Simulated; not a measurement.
# C₃H₃F₂GaO₂: a spread of methods and bases

Aim: run C₃H₃F₂GaO₂ under a spread of inputs, and see what each costs and gives.

Method: the settings change from run to run; program: unnamed code, Gaussian basis.

## 1. The geometry

An earlier PBE0-D4 in a triple-zeta def2 set relaxation fixed the geometry.

SMILES `[F][Ga-]1([F])[O]C=CC=[O+]1`, 11 atoms, charge 0, spin multiplicity 1.

Atoms are counted from 1 here; the program's logs count them from 0.

Bond lengths: F1–Ga2 1.743 Å, Ga2–F3 1.743 Å, Ga2–O4 1.897 Å, Ga2–O8 1.897 Å, O4–C5 1.268 Å, C5–C6 1.389 Å, C5–H9 1.094 Å, C6–C7 1.389 Å, C6–H10 1.081 Å, C7–O8 1.268 Å, C7–H11 1.094 Å. Angles: F1–Ga2–F3 119.3°, F1–Ga2–O4 109.5°, F1–Ga2–O8 109.6°, F3–Ga2–O4 109.6°, F3–Ga2–O8 109.6°, O4–Ga2–O8 96.9°, Ga2–O4–C5 122.6°, O4–C5–C6 127.1°, O4–C5–H9 114.8°, C6–C5–H9 118.1°, C5–C6–C7 123.6°, C5–C6–H10 118.2°, C7–C6–H10 118.2°, C6–C7–O8 127.1°, C6–C7–H11 118.1°, O8–C7–H11 114.8°, Ga2–O8–C7 122.6°.

## 2. SPW92/ANO-RCC-VTZP

Options: the search for lower states set to off.

in.yaml reads:

```yaml
crystal:
  periodic: [false, false, false]
  atoms:
    - {symbol: F, position_ang: [-0.787123, -2.075626, 2.084339]}
    - {symbol: Ga, position_ang: [0.431559, -1.075286, 1.340965]}
    - {symbol: F, position_ang: [2.069043, -1.144581, 1.934171]}
    - {symbol: O, position_ang: [-0.158987, 0.727368, 1.310034]}
    - {symbol: C, position_ang: [-0.422934, 1.342339, 0.232685]}
    - {symbol: C, position_ang: [-0.332422, 0.843492, -1.060411]}
    - {symbol: C, position_ang: [0.077638, -0.449636, -1.358416]}
    - {symbol: O, position_ang: [0.421721, -1.351678, -0.535938]}
    - {symbol: H, position_ang: [-0.755667, 2.376504, 0.363472]}
    - {symbol: H, position_ang: [-0.594576, 1.497771, -1.879777]}
    - {symbol: H, position_ang: [0.117147, -0.747666, -2.410524]}
basis:
  gaussian: {orbitals: ANO-RCC-VTZP}
hamiltonian: {xc: {name: SPW92}}
scf: {lower_state_search: off}
```

Started as:

```sh
$ dft run in.yaml --threads 4 --pin off --events-out ev --progress --plain --max-ram 11315MiB
```

The program printed:

```text
Functional definition: SPW92
  name "SPW92"
  cite "Dirac, Proc. Camb. Phil. Soc. 26, 376 (1930) doi:10.1017/S0305004100016108"
  cite "Slater, Phys. Rev. 81, 385 (1951) doi:10.1103/PhysRev.81.385"
  cite "Perdew & Wang, Phys. Rev. B 45, 13244 (1992) doi:10.1103/PhysRevB.45.13244"
  exchange = slater_x
  correlation = pw_c
these checks for a lower state are left out or cut short: stability, starts, cluster_reference, orbital_swaps, neighbouring_geometries, increment
2092 factors; their error is unknown
mean field evaluation 1: about -65409.3010 eV, gradient 9.4e1 eV
mean field evaluation 2: about -65368.8883 eV, gradient 1.9e2 eV
mean field evaluation 4: about -65423.5847 eV, gradient 1.0e1 eV
mean field evaluation 8: about -65423.8006 eV, gradient 9.8e-2 eV
mean field evaluation 16: about -65423.7449 eV, gradient 4.2e-4 eV
mean field -65423.74489112 eV, -2404.2782789417 hartree, gradient 1.3e-6 eV, S^2 0.000000; 0 other end points of the search recorded, 0 dependent functions left out
reference -65423.74497252 eV, -2404.2782819331 hartree; 43, 43 occupied and 252, 252 virtual orbitals, 2092 factors
Total energy: -65423.74497252 eV, -2404.2782819331 hartree
Relativity: scalar
Checks for a lower state left out: stability, starts, cluster_reference, orbital_swaps, neighbouring_geometries, increment
```

Run time: 2.6 s. Hardware: 4 threads of Intel Xeon 6975P-C, shared host; peak memory 0.75 GiB.

## 3. SPW92/def2-mTZVPP

Changes to in.yaml since step 2:

```diff
@@ -15,4 +15,4 @@
 basis:
-  gaussian: {orbitals: ANO-RCC-VTZP}
+  gaussian: {orbitals: def2-mTZVPP}
 hamiltonian: {xc: {name: SPW92}}
-scf: {lower_state_search: off}
+output: {forces: true}
```

Same command.

The program printed, shortened:

```text
Functional definition: SPW92
  name "SPW92"
  cite "Dirac, Proc. Camb. Phil. Soc. 26, 376 (1930) doi:10.1017/S0305004100016108"
  cite "Slater, Phys. Rev. 81, 385 (1951) doi:10.1103/PhysRev.81.385"
  cite "Perdew & Wang, Phys. Rev. B 45, 13244 (1992) doi:10.1103/PhysRevB.45.13244"
[...]
1707 factors; their error is unknown
[...]
mean field -64899.78324772 eV, -2385.0230437005 hartree, gradient 3.3e-5 eV, S^2 0.000000; 0 other end points of the search recorded, 0 dependent functions left out
[...]
reference -64899.78328830 eV, -2385.0230451920 hartree; 43, 43 occupied and 161, 161 virtual orbitals, 1707 factors
Total energy: -64899.78328830 eV, -2385.0230451920 hartree
Atom 0 at    -0.787123    -2.075626     2.084339 Å, force     0.077648     0.082383    -0.068464 eV/Å
Atom 1 at     0.431559    -1.075286     1.340965 Å, force    -0.035170     0.088239    -0.110274 eV/Å
Atom 2 at     2.069043    -1.144581     1.934171 Å, force    -0.117152     0.019496    -0.058888 eV/Å
Atom 3 at    -0.158987     0.727368     1.310034 Å, force     0.123680    -0.317463     0.358672 eV/Å
Atom 4 at    -0.422934     1.342339     0.232685 Å, force     0.038671    -0.197235    -0.461280 eV/Å
Atom 5 at    -0.332422     0.843492    -1.060411 Å, force     0.137798    -0.343847     0.430505 eV/Å
Atom 6 at     0.077638    -0.449636    -1.358416 Å, force    -0.145938     0.464732     0.126406 eV/Å
Atom 7 at     0.421721    -1.351678    -0.535938 Å, force     0.113675    -0.281587     0.390613 eV/Å
Atom 8 at    -0.755667     2.376504     0.363472 Å, force    -0.118860     0.376984     0.083820 eV/Å
Atom 9 at    -0.594576     1.497771    -1.879777 Å, force    -0.100398     0.250684    -0.313874 eV/Å
Atom 10 at     0.117147    -0.747666    -2.410524 Å, force     0.026047    -0.142386    -0.377236 eV/Å
Dipole moment:    -0.303081     0.765156    -0.957166 e Å
```

Run time: 1.1 s. Hardware: 4 threads of Intel Xeon 6975P-C, shared host.

Largest force 0.568 eV/Å, dipole 6.06 D.

## 4. RPA/def2-mTZVP

This run has unrestricted orbitals, a grid of angular degree 23.

Changes to in.yaml since step 3:

```diff
@@ -15,4 +15,5 @@
 basis:
-  gaussian: {orbitals: def2-mTZVPP}
-hamiltonian: {xc: {name: SPW92}}
-output: {forces: true}
+  gaussian: {orbitals: def2-mTZVP, final_grid: {core_spheres: 8, valence_spheres: 7, degree: 23}}
+magnetization: {spin_polarized: true, initial_magnetization: 0}
+hamiltonian: {xc: {name: HSE06}}
+correlation: {method: rpa}
```

Same command.

The program printed, shortened:

```text
Functional definition: HSE06
  name "HSE06"
  cite "Heyd, Scuseria & Ernzerhof, J. Chem. Phys. 118, 8207 (2003) doi:10.1063/1.1564060"
  cite "Krukau, Vydrov, Izmaylov & Scuseria, J. Chem. Phys. 125, 224106 (2006) doi:10.1063/1.2404663"
  cite "Heyd & Scuseria, J. Chem. Phys. 120, 7274 (2004) doi:10.1063/1.1668634"
  cite "Ernzerhof & Perdew, J. Chem. Phys. 109, 3313 (1998) doi:10.1063/1.476928"
  cite "Perdew, Burke & Ernzerhof, Phys. Rev. Lett. 77, 3865 (1996) doi:10.1103/PhysRevLett.77.3865"
  parent pbe
[...]
  # The whole range is PBE's own exchange, as in plane waves. The composition of these papers is wPBEh.
[...]
1677 factors; integrals over basis functions are off by at most 1.1e-3 eV
134 factors; integrals over basis functions are off by at most 2.5e-7 eV
[...]
mean field -65053.21537044 eV, -2390.6615702107 hartree, gradient 6.8e-6 eV, S^2 0.000000; 0 other end points of the search recorded, 0 dependent functions left out
16 core orbitals not correlated: weight in the atoms' cores, before any rotation towards them, 1.000 or more for the frozen orbitals, at most 0.000 for the correlated occupied ones
reference -64966.09775704 eV, -2387.4600569685 hartree; 27, 27 occupied and 145, 145 virtual orbitals, 1677 factors
Total energy: -65016.75759628 eV, -2389.3217717220 hartree
```

Wall time 5.5 s (4 threads of Intel Xeon 6975P-C, shared host); peak memory 0.91 GiB.

⟨S²⟩ 0.000.

## 5. wPBEh/def2-TZVPD

This run has atoms shaken by 0.03 Å, finite nuclei.

in.yaml reads:

```yaml
crystal:
  periodic: [false, false, false]
  atoms:
    - {symbol: F, position_ang: [-0.811170, -2.069721, 2.085181]}
    - {symbol: Ga, position_ang: [0.414686, -1.101793, 1.346278]}
    - {symbol: F, position_ang: [2.094138, -1.171005, 1.949365]}
    - {symbol: O, position_ang: [-0.105575, 0.769038, 1.318300]}
    - {symbol: C, position_ang: [-0.442937, 1.340647, 0.186168]}
    - {symbol: C, position_ang: [-0.373359, 0.874019, -1.072426]}
    - {symbol: C, position_ang: [0.088543, -0.452026, -1.371463]}
    - {symbol: O, position_ang: [0.376435, -1.352286, -0.555403]}
    - {symbol: H, position_ang: [-0.777003, 2.385118, 0.344909]}
    - {symbol: H, position_ang: [-0.653190, 1.502411, -1.923060]}
    - {symbol: H, position_ang: [0.107759, -0.775941, -2.398960]}
basis:
  gaussian: {orbitals: def2-TZVPD, nuclear_model: gaussian}
hamiltonian: {xc: {name: wPBEh}}
output: {forces: true}
```

Same command.

The program printed, shortened:

```text
Functional definition: wPBEh
  name "wPBEh"
  cite "Heyd, Scuseria & Ernzerhof, J. Chem. Phys. 118, 8207 (2003) doi:10.1063/1.1564060"
  cite "Krukau, Vydrov, Izmaylov & Scuseria, J. Chem. Phys. 125, 224106 (2006) doi:10.1063/1.2404663"
  cite "Heyd & Scuseria, J. Chem. Phys. 120, 7274 (2004) doi:10.1063/1.1668634"
  cite "Ernzerhof & Perdew, J. Chem. Phys. 109, 3313 (1998) doi:10.1063/1.476928"
  cite "Perdew, Burke & Ernzerhof, Phys. Rev. Lett. 77, 3865 (1996) doi:10.1103/PhysRevLett.77.3865"
  parent pbe
[...]
1861 factors; their error is unknown
154 factors; integrals over basis functions are off by at most 2.3e-6 eV
[...]
mean field -65055.28041074 eV, -2390.7374590418 hartree, gradient 4.4e-5 eV, S^2 0.000000; 0 other end points of the search recorded, 0 dependent functions left out
[...]
Atom 1 at     0.414686    -1.101793     1.346278 Å, force     1.005969     1.088264     0.123612 eV/Å
Atom 2 at     2.094138    -1.171005     1.949365 Å, force    -0.947854    -0.059320    -0.394060 eV/Å
Atom 3 at    -0.105575     0.769038     1.318300 Å, force    -0.365764    -0.324191    -1.729176 eV/Å
Atom 4 at    -0.442937     1.340647     0.186168 Å, force     0.304772     1.079073     3.245889 eV/Å
Atom 5 at    -0.373359     0.874019    -1.072426 Å, force     0.705738    -2.025372    -2.018210 eV/Å
Atom 6 at     0.088543    -0.452026    -1.371463 Å, force    -1.207718     1.519738     0.219692 eV/Å
Atom 7 at     0.376435    -1.352286    -0.555403 Å, force     0.449602    -0.451224     0.798133 eV/Å
Atom 8 at    -0.777003     2.385118     0.344909 Å, force     0.033364    -0.461985    -0.161867 eV/Å
Atom 9 at    -0.653190     1.502411    -1.923060 Å, force     0.108916    -0.184101     0.456245 eV/Å
Atom 10 at     0.107759    -0.775941    -2.398960 Å, force     0.144242     0.069009    -0.658994 eV/Å
Dipole moment:    -0.337747     0.650780    -1.077464 e Å
```

Run time: 8.5 s. Hardware: 4 threads of Intel Xeon 6975P-C, shared host; peak memory 1.8 GiB.

Largest force 3.434 eV/Å, dipole 6.26 D.

## 6. B2PLYP/cc-pVTZ-DK

Options: multiplicity 3.

in.yaml reads:

```yaml
crystal:
  periodic: [false, false, false]
  atoms:
    - {symbol: F, position_ang: [-0.787123, -2.075626, 2.084339]}
    - {symbol: Ga, position_ang: [0.431559, -1.075286, 1.340965]}
    - {symbol: F, position_ang: [2.069043, -1.144581, 1.934171]}
    - {symbol: O, position_ang: [-0.158987, 0.727368, 1.310034]}
    - {symbol: C, position_ang: [-0.422934, 1.342339, 0.232685]}
    - {symbol: C, position_ang: [-0.332422, 0.843492, -1.060411]}
    - {symbol: C, position_ang: [0.077638, -0.449636, -1.358416]}
    - {symbol: O, position_ang: [0.421721, -1.351678, -0.535938]}
    - {symbol: H, position_ang: [-0.755667, 2.376504, 0.363472]}
    - {symbol: H, position_ang: [-0.594576, 1.497771, -1.879777]}
    - {symbol: H, position_ang: [0.117147, -0.747666, -2.410524]}
basis:
  gaussian: {orbitals: cc-pVTZ-DK}
magnetization: {spin_polarized: true, initial_magnetization: 2}
hamiltonian: {xc: {name: B2PLYP}}
```

Same command.

The program printed, shortened:

```text
Functional definition: B2PLYP
  name "B2PLYP"
  cite "Grimme, J. Chem. Phys. 124, 034108 (2006) doi:10.1063/1.2148954"
  cite "Becke, Phys. Rev. A 38, 3098 (1988) doi:10.1103/PhysRevA.38.3098"
  cite "Lee, Yang & Parr, Phys. Rev. B 37, 785 (1988) doi:10.1103/PhysRevB.37.785"
[...]
1805 factors; integrals over basis functions are off by at most 8.4e-4 eV
[...]
mean field -65564.33475225 eV, -2409.4448610428 hartree, gradient 8.8e-6 eV, S^2 2.013587; 0 other end points of the search recorded, 0 dependent functions left out
16 core orbitals not correlated: weight in the atoms' cores, before any rotation towards them, 1.000 or more for the frozen orbitals, at most 0.000 for the correlated occupied ones
reference -65564.33493255 eV, -2409.4448676688 hartree; 28, 26 occupied and 251, 253 virtual orbitals, 1805 factors
second order -51.64377269 eV of doubles, -0.00000000 eV of singles
Total energy: -65578.27875117 eV, -2409.9572935518 hartree
Relativity: scalar
```

Run time: 11 s. Hardware: 4 threads of Intel Xeon 6975P-C, shared host; peak memory 1.3 GiB.

⟨S²⟩ 2.014.

(Continued in part 2 of 2.)
